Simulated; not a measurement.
# ZrRu: stress in a strained cell

ZrRu is deformed so: equal xx and yy strain of -1 %. What stress and forces result, by LAPW, PAW and all-electron datasets made for the crystal?

Method: DFT PBEsol, scalar-relativistic.

## (1) The structure to begin with

The structure is cubic, space group Pm-3m (No. 221). Conventional cell: a = 3.250 Å, b = 3.250 Å, c = 3.250 Å, α = 90.00°, β = 90.00°, γ = 90.00°. Zr (site symmetry m-3m) has 8 Ru at 2.81 Å as nearest neighbours. Around Ru (site symmetry m-3m) lie 8 Zr at 2.81 Å.

Structure file:

```cif
data_structure
_symmetry_space_group_name_H-M 'P 1'
_symmetry_Int_Tables_number 1
_cell_length_a 3.2500
_cell_length_b 3.2500
_cell_length_c 3.2500
_cell_angle_alpha 90.000
_cell_angle_beta 90.000
_cell_angle_gamma 90.000
_cell_volume 34.33
loop_
_atom_site_label
_atom_site_type_symbol
_atom_site_fract_x
_atom_site_fract_y
_atom_site_fract_z
_atom_site_occupancy
Zr1 Zr 0.50000 0.50000 0.50000 1
Ru1 Ru 0.00000 0.00000 0.00000 1
```

Atoms are numbered in the order of the input: Zr1, Ru2.

## (2) The deformed structure

Space group Pm-3m before, P4/mmm after.

## (3) Full-potential LAPW

input.yaml

```yaml
crystal:
  lattice:
    - [3.2175, 0.0, 0.0]
    - [0.0, 3.2175, 0.0]
    - [0.0, 0.0, 3.25]
  atoms:
    - { symbol: Zr, position: [0.5, 0.5, 0.5] }
    - { symbol: Ru, position: [0.0, 0.0, 0.0] }
kpoints:
  mp_grid: { grid: [13, 13, 13] }
  band_path:
    path:
      - [0.0, 0.0, 0.0]
      - [0.0, 0.5, 0.0]
      - [0.5, 0.5, 0.0]
      - [0.0, 0.0, 0.0]
      - [0.0, 0.0, 0.5]
      - [0.0, 0.5, 0.5]
      - [0.5, 0.5, 0.5]
      - [0.0, 0.0, 0.5]
      - [0.0, 0.5, 0.0]
    npoints: 5
scf:
  occupations: { method: fermi_dirac, width: 0.08 }
hamiltonian:
  xc: pbesol
  pseudopotentials: { kind: all_electron, lapw: { basis_error: 0.00025 } }
output:
  forces: true
  stress: true
  eigenvalues: true
```

Command:

```console
$ dft run input.yaml --threads 1 --pin off --max-ram 3072MiB --backend cpu --events-out ev --progress --plain --runs-dir out
```

Standard output (excerpt; [...] marks lines left out):

```text
LAPW: plane waves up to 8.437 Å⁻¹, error target 2.5e-4 eV per atom; small_component_spin mean_spin; Zr in spheres of 1.360 Å, 30 of its electrons in bands, Dirac shells []; Ru in spheres of 1.436 Å, 26 of its electrons in bands, Dirac shells []
[...]
Pseudopotentials: kind: all_electron
Pseudopotential: Zr, LAPW, valence charge 30, Koelling and Harmon's equation, gaussian nucleus
Pseudopotential: Ru, LAPW, valence charge 26, Koelling and Harmon's equation, gaussian nucleus
Functional definition: PBEsol
[...]
Crystal: 2 atoms, lattice volume = 33.645 Å³
Basis set: ecut = 271.18751621619003 eV, 341 PW (Γ), exchange–correlation at level 2
Bands: 34, of which v1, the nominal top of the filled ones, is band 28 counted from 1 (27 counted from 0)
Symmetry: 16 space group operations
Space group: P4/mmm (ITA 123), of the structure as read, at distance tolerance 3.2e-5 Å
k-points: 196 of 2197
[...]
SCF iter   1: F=—  HF=-221107.276369 eV  |F-HF|=—  |Δ(HF+E_count)|=         —  Δρ=4.95e-2  dr2=9.66e-1  ethr=1.72e-3  ⟨swp⟩=2.0  Hψ=41066  notcnv=0
[...]
the basis was enlarged: its passes take 1.5 MiB over the memory plan, 1 of 1 planned eigensolver slots
[...]
SCF iter  12: F=-221106.225145 eV  HF=-221106.225145 eV  |F-HF|=9.63e-9  |Δ(HF+E_count)|=   4.35e-8  Δρ=5.00e-6  dr2=9.91e-9  ethr=4.04e-10  ⟨swp⟩=2.0  Hψ=19906  notcnv=0
[...]
NSCF: frozen V_eff on 41 k-points
SCF converged after 12 iterations
Free energy (F): -221106.225145 eV
[...]
E sigma→0 (E₀):  -221106.218742 eV
Entropy (-TS):   -0.012806 eV (-6.403 meV/atom)
Fermi energy:    21.403342 eV
[...]
--- Forces (eV/Å), atoms counted from 1 ---
  atom   1  Zr    -0.00000000    -0.00000000     0.00000000
  atom   2  Ru    -0.00000000     0.00000000     0.00000000
[...]
--- Stress (GPa, compression-positive) ---
        1.511640       0.000000       0.000000
        0.000000       1.511640       0.000000
        0.000000       0.000000      -0.786257
  P = ⅓ Tr σ = 0.7457 GPa (7.457 kbar)
--- Band table (eV; the first three rows and the last of 196) ---
[...]
```

Wall time 87 s (1 thread of Intel Xeon Platinum 8488C (Sapphire Rapids), shared host); peak memory 0.86 GiB.

In short: pressure 0.75 GPa; no gap.

## (4) Frozen-core PAW

input.yaml

```yaml
crystal:
  lattice:
    - [3.2175, 0.0, 0.0]
    - [0.0, 3.2175, 0.0]
    - [0.0, 0.0, 3.25]
  atoms:
    - { symbol: Zr, position: [0.5, 0.5, 0.5] }
    - { symbol: Ru, position: [0.0, 0.0, 0.0] }
kpoints:
  mp_grid: { grid: [13, 13, 13] }
scf:
  occupations: { method: fermi_dirac, width: 0.08 }
hamiltonian:
  xc: pbesol
  pseudopotentials: { kind: paw }
output:
  forces: true
  stress: true
  eigenvalues: true
  efg: { contact_densities: true }
  write_density: true
  write_potential: true
  elf: true
  volumetric_format: npy
```

Command:

```console
$ dft run input.yaml --threads 1 --pin off --max-ram 3072MiB --backend cpu --events-out ev --progress --plain --runs-dir out
```

Standard output (excerpt; [...] marks lines left out):

```text
Zr, Ru: output.efg is read without spin–orbit coupling, which moves field gradients at and beside such atoms by some per cent and up to a factor of two; PAW files take it under magnetization.noncollinear and magnetization.spin_orbit
[...]
Pseudopotentials: kind: paw
Pseudopotential: Zr, paw, valence charge 12, recommended cutoff 420 eV (normal)
Pseudopotential: Ru, paw, valence charge 16, recommended cutoff 420 eV (normal)
[... 1 set-up line as earlier in the session ...]
[...]
Crystal: 2 atoms, lattice volume = 33.645 Å³
Basis set: ecut = 420 eV, 659 PW (Γ), exchange–correlation on 48×48×48 points (8 copies of the dense FFT grid, shifted against one another)
Bands: 18, of which v1, the nominal top of the filled ones, is band 14 counted from 1 (13 counted from 0)
[... 2 set-up lines as earlier in the session ...]
k-points: 196 of 2197
[...]
  atom   1  Zr     0.00000000     0.00000000     0.00000000
  atom   2  Ru     0.00000000     0.00000000     0.00000000
[...]
--- Stress (GPa, compression-positive) ---
        1.512903       0.000000       0.000000
        0.000000       1.512903       0.000000
        0.000000       0.000000      -0.784526
  P = ⅓ Tr σ = 0.7471 GPa (7.471 kbar)
--- PAW observables at the nuclei: V_zz in 10²¹ V/m², potentials from the cell's mean, atoms counted from 1 ---
  atom   1  Zr V_zz =    -0.131839   η = 0.0000   by run symmetry: allowed
            electrostatic potential = -5934.207551 V   contact ρ = 489732.777720 e/Å³
  atom   2  Ru V_zz =    +1.015144   η = 0.0000   by run symmetry: allowed
            electrostatic potential = -6801.379806 V   contact ρ = 718379.859888 e/Å³
--- Band table (eV; the first three rows and the last of 196) ---
  k-point 0: bands = ["-53.2343", "-29.4250", "-23.2555", "-23.2418", "-23.2418", "-7.2934", "-7.2764", "-7.2764", "12.4306", "14.2710", "14.2956", "17.5823", "17.5823", "17.6670", "21.0281", "21.1589", "24.2752", "24.2823"]
[...]
```

Run time: 8.6 s. Hardware: 1 thread of Intel Xeon Platinum 8488C (Sapphire Rapids), shared host; peak memory 0.51 GiB.

This run gives: pressure 0.75 GPa; no gap; Vzz Zr1 -0.13 (η = 0.00), Ru2 1.02 (η = 0.00) (10²¹ V/m²).

Density in a lattice plane of the grid's cell (edges 3.22 and 3.25 Å, at 0.000 of the third edge), which holds Ru.

Ten even steps from '0' (0.17 e/Å³) to '9' (10.12 e/Å³):
```
998743100000000000134789
887542100000000000124578
655421000000000000012455
332210000000000000001223
111000000000000000000011
000000000000000000000000
000000000000000000000000
000000000000000000000000
000000000000000000000000
000000000000000000000000
000000000000000000000000
000000000000000000000000
000000000000000000000000
000000000000000000000000
111000000000000000000011
332210000000000000001223
655421000000000000012455
887542100000000000124578
998743100000000000134789
998753100000000000135789
```
Columns run along the first of these edges and rows up along the second, over one cell in 24 and 20 even steps from the bottom left corner. Atoms in the plane (fractional): Ru at (0.00, 0.00).

ELF in the same plane.

Ten even steps from ' ' (0.15) to '@' (0.66):
```
--++##@@@@##==......--==++==--......==##@@@@##++
**%%@@@@@@**==....::--++++++--::....==**@@@@@@%%
%%@@@@@@%%**--::::::==++++++==::::::--**%%@@@@@@
########++==--::::--==++++++==--::::--==++######
========----::----====++++++====----::----======
........::::----==================----::::......
    ....::----======----------======----::....  
::::::--==========--::::::::::--==========--::::
======++++++++==--::::......::::--==++++++++====
++++++++++++++==--::..........::--==++++++++++++
======++++++++==--::::......::::--==++++++++====
::::::--==========--::::::::::--==========--::::
    ....::----======----------======----::....  
........::::----==================----::::......
========----::----====++++++====----::----======
########++==--::::--==++++++==--::::--==++######
%%@@@@@@%%**--::::::==++++++==::::::--**%%@@@@@@
**%%@@@@@@**==....::--++++++--::....==**@@@@@@%%
--++##@@@@##==......--==++==--......==##@@@@##++
  ::++%%%%##==..  ..::==++==::..  ..==##%%%%++::
```
Columns run along the first of these edges and rows up along the second, over one cell in 24 and 20 even steps from the bottom left corner. Atoms in the plane (fractional): Ru at (0.00, 0.00).

Both are smooth fields of the valence electrons: close to the nuclei they are not physical.

The highest ELF values outside the cores: 0.45 between the atoms, 1.6 Å from Ru; 0.45 on the Ru–Ru line, 1.6 Å from Ru.

## (5) All-electron PAW on datasets made for the crystal

Edit input.yaml of step 4 so:

```diff
@@ -14,3 +14,3 @@
   xc: pbesol
-  pseudopotentials: { kind: paw }
+  pseudopotentials: { kind: all_electron, datasets: crystal }
 output:
@@ -20,5 +20 @@
   efg: { contact_densities: true }
-  write_density: true
-  write_potential: true
-  elf: true
-  volumetric_format: npy
```

Command:

```console
$ dft run input.yaml --threads 1 --pin off --max-ram 3072MiB --backend cpu --events-out ev --progress --plain --runs-dir out
```

Standard output (excerpt; [...] marks lines left out):

```text
[...]
band count auto-derived: 21 (N_el = 28.0; filled up to band 14; 18 by the electrons, moments and atoms)
Zr, Ru: output.efg is read without spin–orbit coupling, which moves field gradients at and beside such atoms by some per cent and up to a factor of two; PAW files take it under magnetization.noncollinear and magnetization.spin_orbit
[...]
[... 1 set-up line as earlier in the session ...]
Pseudopotential: Zr, paw, valence charge 12, recommended cutoff 260 eV (normal), Koelling and Harmon's equation, gaussian nucleus
Pseudopotential: Ru, paw, valence charge 16, recommended cutoff 260 eV (normal), Koelling and Harmon's equation, gaussian nucleus
[... 1 set-up line as earlier in the session ...]
[...]
Crystal: 2 atoms, lattice volume = 33.645 Å³
Basis set: ecut = 260 eV, 321 PW (Γ), exchange–correlation on 36×36×36 points (8 copies of the dense FFT grid, shifted against one another)
[...]
  atom   1  Zr     0.00000000     0.00000000     0.00000000
  atom   2  Ru    -0.00000000    -0.00000000     0.00000000
[...]
--- Stress (GPa, compression-positive) ---
        1.514679       0.000000       0.000000
        0.000000       1.514679       0.000000
        0.000000       0.000000      -0.782909
  P = ⅓ Tr σ = 0.7488 GPa (7.488 kbar)
--- PAW observables at the nuclei: V_zz in 10²¹ V/m², potentials from the cell's mean, atoms counted from 1 ---
  atom   1  Zr V_zz =    -0.132796   η = 0.0000   by run symmetry: allowed
            electrostatic potential = -5932.277841 V   contact ρ = 489795.067308 e/Å³
  atom   2  Ru V_zz =    +1.056340   η = 0.0000   by run symmetry: allowed
            electrostatic potential = -6799.681279 V   contact ρ = 718408.429845 e/Å³
--- Band table (eV; the first three rows and the last of 196) ---
  k-point 0: bands = ["-51.0949", "-27.2927", "-21.1167", "-21.1033", "-21.1033", "-5.1618", "-5.1447", "-5.1447", "14.5609", "16.4021", "16.4266", "19.7127", "19.7127", "19.7974", "23.1610", "23.2919", "26.4090", "26.4161", "26.4161"]
[...]
```

Run time: 26 s. Hardware: 1 thread of Intel Xeon Platinum 8488C (Sapphire Rapids), shared host; peak memory 0.77 GiB.

In short: pressure 0.75 GPa; no gap; Vzz Zr1 -0.13 (η = 0.00), Ru2 1.06 (η = 0.00) (10²¹ V/m²).

## (6) Side by side

Stress (GPa, compression positive):

| method | xx | yy | zz | yz | xz | xy |
| --- | --- | --- | --- | --- | --- | --- |
| LAPW | 1.51 | 1.51 | -0.79 | 0.00 | 0.00 | 0.00 |
| PAW | 1.51 | 1.51 | -0.78 | 0.00 | 0.00 | 0.00 |
| crystal datasets | 1.51 | 1.51 | -0.78 | 0.00 | 0.00 | 0.00 |

| method | pressure (GPa) | Vzz Zr1 (10²¹ V/m²) | Vzz Ru2 (10²¹ V/m²) | SCF cycles, all passes |
| --- | --- | --- | --- | --- |
| LAPW | 0.75 | – | – | 12 |
| PAW | 0.75 | -0.13 | 1.02 | 6 |
| crystal datasets | 0.75 | -0.13 | 1.06 | 9 |

## (7) Results

| quantity | value |
| --- | --- |
| pressure | LAPW 0.75, PAW 0.75, crystal datasets 0.75 GPa |
| largest shear or deviatoric stress (LAPW) | 1.53 GPa |

In words: The largest part of the stress beyond the pressure is 1.53 GPa in size, in the zz component; the atoms are carried along and not relaxed. No run of the undeformed cell stands beside it, so the pressure holds what the given cell had before the change. PAW: stress within 0.01 GPa of LAPW. Crystal datasets: stress within 0.01 GPa of LAPW.
